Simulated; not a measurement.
# Nb2O5: freezing in a mode, part 2 of 2

This session takes Nb2O5 and sets out to freeze in mode 16 at growing amplitude.

DFT PBEsol, scalar-relativistic, plane waves, PAW.

**11. x = -0.030 Å**

File input.yaml:

```yaml
crystal:
  lattice:
    - [2.9807452908, -2.544948369, 0.0079986715]
    - [2.9807452908, 2.544948369, 0.0079986715]
    - [-2.6869579207, 0.0, 5.0748997051]
  atoms:
    - { symbol: Nb, position: [0.7663001404, 0.8510890616, 0.7065213978] }
    - { symbol: Nb, position: [0.1489109384, 0.2336998596, 0.2934786022] }
    - { symbol: O, position: [0.721678699, 0.278321301, 0.5] }
    - { symbol: O, position: [0.2165569802, 0.6375692589, 0.6487054734] }
    - { symbol: O, position: [0.1081737957, 0.237544183, 0.9542870393] }
    - { symbol: O, position: [0.762455817, 0.8918262043, 0.0457129607] }
    - { symbol: O, position: [0.3624307411, 0.7834430198, 0.3512945266] }
basis:
  ecutwfc: 420
kpoints:
  mp_grid: { grid: [8, 8, 6] }
hamiltonian:
  xc: pbesol
scf:
  occupations: { method: gaussian, width: 0.05 }
output:
  forces: true
  stress: true
  eigenvalues: true
  write_density: true
  write_potential: true
  elf: true
  volumetric_format: npy
```

On the command line:

```sh
$ dft run input.yaml --threads 2 --pin off --max-ram 5120MiB --backend cpu --events-out ev --progress --plain --runs-dir out
```

Standard output:

```text
Warning: RAYON_NUM_THREADS=2 ignored (pool sized by the plan → 2); use --threads N
Engine: dft, aarch64-unknown-linux-gnu
Pseudopotentials: kind: paw
Pseudopotential: Nb, paw, valence charge 13, recommended cutoff 420 eV (normal), Nb.paw
Pseudopotential: O, paw, valence charge 6, recommended cutoff 420 eV (normal), O.paw
Functional definition: PBEsol
  exchange = pbesol_x
  correlation = pbesol_c
Crystal: 7 atoms, lattice volume = 77.104 Å³
Basis set: ecut = 420 eV, 1529 PW (Γ), exchange–correlation on 54×54×80 points (8 copies of the dense FFT grid, shifted against one another)
Bands: 35, of which v1, the nominal top of the filled ones, is band 28 counted from 1 (27 counted from 0)
Symmetry: 2 space group operations
Space group: C2 (ITA 5), of the structure as read, at distance tolerance 4.3e-5 Å
k-points: 114 of 384 (time reversal used)
Non-local potential: Nb, projectors of the file, l = 0: 3, l = 1: 2, l = 2: 2, l = 3: 1
Non-local potential: O, projectors of the file, l = 0: 2, l = 1: 2, l = 2: 1
PAW form: soft (Blöchl's): semilocal exchange-correlation on the pseudo side does not see the compensation charge
PAW frozen core: Nb, regenerated for the run's functional, and the local potential with it (the file was generated under x = pbe(κ = 0.804, μ = 0.2195149727645171), c = pbe(β = 0.06672455060314922))
PAW frozen core: O, regenerated for the run's functional, and the local potential with it (the file was generated under x = pbe(κ = 0.804, μ = 0.2195149727645171), c = pbe(β = 0.06672455060314922))
PAW one-centre angular grid: Nb, 590 points (default); XC on 64 Gauss nodes
PAW one-centre angular grid: O, 110 points (default); XC on 64 Gauss nodes
Initial density: superposition of atomic densities (neutral atoms: chi_scale 0, normalization atom), corrected by the library's trained network
Initial wavefunctions: pseudopotential atomic-orbital guess
Functional: x = pbesol(κ = 0.804, μ = 0.12345679012345678), c = pbesol(β = 0.046)
SCF iter   1: F=—  HF=-11799.094256 eV  |F-HF|=—  |Δ(HF+E_count)|=         —  Δρ=2.18e-2  dr2=3.21e-1  ethr=1.77e-3  ⟨swp⟩=6.0  Hψ=16773  notcnv=0
preconditioner: auto → Resta (q_TF=auto, 2.587 Å⁻¹)  ε∞=7.5  [insulator: Δε(μ)=1.680 eV  Ē_g=10.499 eV  σ=0.050 eV  W_gap=1.00  n_scr=28 (ndim 8)  ℏωp=26.7 eV  f_vac=0.046  D(μ)=0.00/eV (n_scr^D=0)  ε∞_Penn≈7.5]
SCF iter   2: F=—  HF=-11799.042746 eV  |F-HF|=—  |Δ(HF+E_count)|=   5.15e-2  Δρ=8.51e-3  dr2=4.61e-2  ethr=5.74e-4  ⟨swp⟩=2.2  Hψ=6986  notcnv=0  defer=227
SCF iter   3: F=—  HF=-11799.035366 eV  |F-HF|=—  |Δ(HF+E_count)|=   7.38e-3  Δρ=3.14e-3  dr2=3.52e-3  ethr=8.23e-5  ⟨swp⟩=2.0  Hψ=6043  notcnv=0  defer=227
SCF iter   4: F=—  HF=-11799.035787 eV  |F-HF|=—  |Δ(HF+E_count)|=   4.21e-4  Δρ=5.79e-4  dr2=2.37e-4  ethr=6.29e-6  ⟨swp⟩=2.0  Hψ=6385  notcnv=0  defer=227
SCF iter   5: F=—  HF=-11799.035795 eV  |F-HF|=—  |Δ(HF+E_count)|=   8.15e-6  Δρ=3.58e-4  dr2=9.61e-5  ethr=4.22e-7  ⟨swp⟩=2.0  Hψ=5945  notcnv=0  defer=227
SCF iter   6: F=—  HF=-11799.035800 eV  |F-HF|=—  |Δ(HF+E_count)|=   4.80e-6  Δρ=7.81e-5  dr2=4.70e-6  ethr=1.72e-7  ⟨swp⟩=2.0  Hψ=5350  notcnv=0  defer=227
SCF iter   7: F=—  HF=-11799.035801 eV  |F-HF|=—  |Δ(HF+E_count)|=   9.97e-7  Δρ=2.85e-5  dr2=6.11e-7  ethr=8.40e-9  ⟨swp⟩=2.0  Hψ=5440  notcnv=0  defer=227
SCF iter   8: F=—  HF=-11799.035801 eV  |F-HF|=—  |Δ(HF+E_count)|=   4.57e-7  Δρ=2.89e-5  dr2=5.69e-7  ethr=1.79e-10  ⟨swp⟩=14.0  Hψ=30324  notcnv=0
SCF iter   9: F=-11799.035801 eV  HF=-11799.035801 eV  |F-HF|=9.51e-9  |Δ(HF+E_count)|=   9.15e-8  Δρ=4.80e-6  dr2=1.96e-8  ethr=1.79e-10  ⟨swp⟩=6.8  Hψ=25191  notcnv=0
SCF 1 converged in 9 iterations: F = -11799.035801 eV  dr2 = 1.96e-8
SCF converged after 9 iterations
Free energy (F): -11799.035801 eV
Harris-Foulkes:  -11799.035801 eV  (|F-HF|=9.51e-9)
Internal energy: -11799.035801 eV  (E = F + TS)
E sigma→0 (E₀):  -11799.035801 eV
Fermi energy:    11.458762 eV
--- Per-component energies (eV) ---
  E_band       = -276.721294
  E_kinetic    = 1661.886964
  E_local      = -3499.830465  (includes V_loc(G=0)·N_el)
  E_nonlocal   = 475.572303
  E_hartree    = 1184.601527
  E_xc         = -713.137570
  E_vxc        = -892.258615  (∫ρ·V_xc dr)
  E_paw        = -6793.405982  (= ΣΔE_a)
  E_vpaw       = -391.303104  (= ΣTr[D̂ρ^β])
  E_aug_tail   = 0.012144  (compensation charges beyond the density's cutoff)
  E_ewald      = -4115.288579
  E_core_change = 0.553857  (= ΣΔE_core)
  E_smearing   = -0.000000  (= −TS)
  E_closure    = -0.000000  (closes the sum)
  Σ components = -11799.035801   (vs F -11799.035801, Δ=0.00e0)
--- Forces (eV/Å), atoms counted from 1 ---
  atom   1  Nb    -0.14830804     0.07445958     0.37118246
  atom   2  Nb     0.14830804     0.07445958    -0.37118246
  atom   3  O      0.00000000    -0.10227713     0.00000000
  atom   4  O     -0.02618477    -0.06492001     0.17829343
  atom   5  O      0.22039100     0.04161396     0.42290257
  atom   6  O     -0.22039100     0.04161396    -0.42290257
  atom   7  O      0.02618477    -0.06492001    -0.17829343
  max |Σ_I F_I| component: 2.99e-5 eV/Å
--- Stress (GPa, compression-positive) ---
        1.256107      -0.000000       0.533383
       -0.000000       0.946996      -0.000000
        0.533383      -0.000000      -0.529728
  P = ⅓ Tr σ = 0.5578 GPa (5.578 kbar)
--- Band table (eV; the first three rows and the last of 114) ---
  k-point 0: bands = ["-44.7231", "-44.6546", "-21.3530", "-21.0085", "-20.8345", "-20.8151", "-20.7380", "-20.6268", "-8.4218", "-6.4983", "-6.4587", "-5.9744", "-5.8390", "4.3493", "4.6471", "5.0451", "5.5407", "6.6020", "6.7182", "6.8883", "7.6835", "7.7060", "8.0667", "8.4126", "8.6433", "8.9650", "9.4613", "10.5118", "13.4555", "13.9153", "14.0374", "14.5247", "14.8654", "15.5532", "15.9470"]
  k-point 1: bands = ["-44.7186", "-44.6592", "-21.3147", "-21.0134", "-20.8672", "-20.7855", "-20.7386", "-20.6616", "-8.3213", "-6.5163", "-6.4718", "-6.0983", "-5.8128", "4.3707", "4.7265", "4.9314", "5.7534", "6.3201", "6.7044", "7.1437", "7.3414", "7.6302", "8.2460", "8.4554", "8.8042", "8.9778", "9.5139", "10.3946", "13.3614", "13.7633", "14.3545", "14.6865", "14.8657", "15.4215", "15.9366"]
  k-point 2: bands = ["-44.7061", "-44.6718", "-21.2148", "-21.0223", "-20.9081", "-20.8003", "-20.7447", "-20.7013", "-8.0780", "-6.5978", "-6.4987", "-6.3241", "-5.7773", "4.4604", "4.7935", "4.8922", "5.8331", "6.2189", "6.6171", "6.9041", "7.3989", "7.7253", "8.4955", "8.5509", "8.7248", "9.0936", "9.6063", "10.0610", "13.5525", "13.8180", "14.2201", "14.8358", "15.0550", "15.2737", "16.0079"]
  k-point 113: bands = ["-44.7061", "-44.6618", "-21.2524", "-21.1405", "-20.9866", "-20.8520", "-20.7309", "-20.7224", "-6.9218", "-6.6444", "-6.5541", "-6.2973", "-5.8999", "4.6289", "4.7018", "5.2276", "5.4180", "6.0083", "6.6086", "6.7929", "7.1158", "7.8519", "8.4193", "8.6438", "8.6828", "9.4327", "9.8765", "10.2961", "12.6164", "13.1523", "13.6457", "14.1313", "15.0005", "15.6155", "15.8154"]
```

Wall time 21 s (2 threads of Arm Neoverse V2, shared host); peak memory 0.48 GiB.

Axes a, b and c in the maps are those of this run's conventional cell (a, b, c = 5.962, 5.090, 5.742 Å).

Density in a lattice plane of the grid's cell (edges 5.96 and 5.74 Å, at 0.042 of the third edge), which holds Nb and O.

Ten even steps from ' ' (0.02 e/Å³) to '@' (7.12 e/Å³):
```
  ..--##@@%%==..                  ..--==--..    
  ::==####==..                    ..........    
....::--::..                        ....::::::..
......                              ::==****==::
                                  ::++**####==::
                                ..==##******--..
                                ::++####**==..  
                                ::==++++--..    
                                ..::::..        
                                                
          ..::::..                              
      ..--++++==::                              
    ..==**####++::                              
  ..--******##==..                              
  ::==####**++::                                
..::==****==::                              ....
....::::::....                        ..::--::..
      ..........                    ..==####==::
      ..--==--..                  ..==%%@@##--..
    ..==##%%++::                  ::++%%##==..  
```
Columns run along the first of these edges and rows up along the second, over one cell in 24 and 20 even steps from the bottom left corner. Atoms in the plane (fractional): Nb at (0.81, 0.71), Nb at (0.19, 0.29), O at (0.17, 0.95), O at (0.83, 0.05).

ELF in the same plane.

Values, 12 rows by 12 columns:
```
0.30 0.76 0.54 0.85 0.55 0.03 0.01 0.10 0.63 0.76 0.57 0.20
0.32 0.80 0.82 0.59 0.03 0.08 0.12 0.06 0.16 0.28 0.66 0.63
0.17 0.34 0.25 0.04 0.16 0.54 0.47 0.14 0.23 0.71 0.38 0.74
0.06 0.05 0.03 0.08 0.57 0.68 0.47 0.11 0.69 0.56 0.59 0.61
0.14 0.13 0.04 0.15 0.48 0.44 0.16 0.07 0.53 0.76 0.68 0.14
0.29 0.14 0.06 0.16 0.15 0.09 0.07 0.09 0.15 0.16 0.06 0.14
0.14 0.14 0.68 0.76 0.53 0.07 0.16 0.44 0.48 0.15 0.04 0.13
0.06 0.61 0.59 0.56 0.69 0.11 0.47 0.68 0.57 0.08 0.03 0.05
0.17 0.74 0.38 0.71 0.23 0.14 0.47 0.54 0.16 0.04 0.25 0.34
0.32 0.63 0.66 0.28 0.16 0.06 0.12 0.08 0.03 0.59 0.82 0.80
0.30 0.20 0.57 0.76 0.63 0.10 0.01 0.03 0.55 0.85 0.54 0.76
0.15 0.70 0.59 0.78 0.77 0.15 0.01 0.15 0.77 0.78 0.59 0.70
```
Columns run along the first of these edges and rows up along the second, over one cell in 12 and 12 even steps from the bottom left corner. Atoms in the plane (fractional): Nb at (0.81, 0.71), Nb at (0.19, 0.29), O at (0.17, 0.95), O at (0.83, 0.05).

Both are smooth fields of the valence electrons: close to the nuclei they are not physical.

The highest ELF values outside the cores: 0.87 beside O, off the lines to its neighbours, 0.6 Å from O; 0.86 in the shell around O, 0.6 Å from O.

**12. At x = 0.105 Å**

File input.yaml:

```yaml
crystal:
  lattice:
    - [2.9807452908, -2.544948369, 0.0079986715]
    - [2.9807452908, 2.544948369, 0.0079986715]
    - [-2.6869579207, 0.0, 5.0748997051]
  atoms:
    - { symbol: Nb, position: [0.7661638604, 0.8523521952, 0.7103822978] }
    - { symbol: Nb, position: [0.1476478048, 0.2338361396, 0.2896177022] }
    - { symbol: O, position: [0.7273112523, 0.2726887477, 0.5] }
    - { symbol: O, position: [0.2234644551, 0.6374966362, 0.6584530283] }
    - { symbol: O, position: [0.1260375803, 0.2598942082, 0.9784081719] }
    - { symbol: O, position: [0.7401057918, 0.8739624197, 0.0215918281] }
    - { symbol: O, position: [0.3625033638, 0.7765355449, 0.3415469717] }
basis:
  ecutwfc: 420
kpoints:
  mp_grid: { grid: [8, 8, 6] }
hamiltonian:
  xc: pbesol
scf:
  occupations: { method: gaussian, width: 0.05 }
output:
  forces: true
  stress: true
  eigenvalues: true
```

On the command line:

```sh
$ dft run input.yaml --threads 2 --pin off --max-ram 5120MiB --backend cpu --events-out ev --progress --plain --runs-dir out
```

Standard output, cut to the lines that bear on the results:

```text
[...]
SCF converged after 9 iterations
Free energy (F): -11798.802319 eV
[...]
E sigma→0 (E₀):  -11798.802319 eV
Fermi energy:    11.443488 eV
[...]
--- Forces (eV/Å), atoms counted from 1 ---
  atom   1  Nb     0.58993022    -0.29512767    -1.91350404
  atom   2  Nb    -0.58993022    -0.29512767     1.91350404
  atom   3  O      0.00000000     0.36777184     0.00000000
  atom   4  O     -0.01246429     0.24899777    -0.64227577
  atom   5  O     -0.42760278    -0.13777169    -1.85611035
  atom   6  O      0.42760278    -0.13777169     1.85611035
  atom   7  O      0.01246429     0.24899777     0.64227577
[...]
--- Stress (GPa, compression-positive) ---
       -2.053484      -0.000000      -2.247777
       -0.000000      -2.815130      -0.000000
       -2.247778      -0.000000       6.658064
  P = ⅓ Tr σ = 0.5965 GPa (5.965 kbar)
--- Band table (eV; the first three rows and the last of 114) ---
[...]
```

Wall time 15 s (2 threads of Arm Neoverse V2, shared host); peak memory 0.47 GiB.

**13. The scan collected**

All points in order; energies are free energies above the reference cell:

```
 x (Å)  ΔE (meV/cell)  force along the mode (eV/Å)  pressure (GPa)  gap on the mesh (eV)
-0.120          293.6                        4.832             4.1                  1.92
-0.090          166.5                        3.647             2.6                  1.91
-0.060           74.8                        2.463             1.4                  1.90
-0.030           19.0                        1.255             0.6                  1.89
 0.000            0.0                        0.001             0.0                  1.89
 0.030           19.6                       -1.317            -0.2                  1.89
 0.060           79.8                       -2.716            -0.1                  1.88
 0.090          183.5                       -4.209             0.3                  1.88
 0.105          252.5                       -4.993             0.6                  1.88
 0.120          333.4                       -5.805             1.0                  1.88
```

**14. Results**

This closing draws on all 2 parts.

```
                                          quantity     value
                   harmonic wavenumber of the mode  525 cm⁻¹
the same from the force at an amplitude of 0.030 Å  526 cm⁻¹
```

The force at the smallest amplitude gives 526 cm⁻¹ against 525 cm⁻¹ from the phonon run, so the curve is close to a parabola there. The undisturbed cell stays the lowest of the sampled points. The gap on the mesh stays between 1.88 and 1.92 eV.
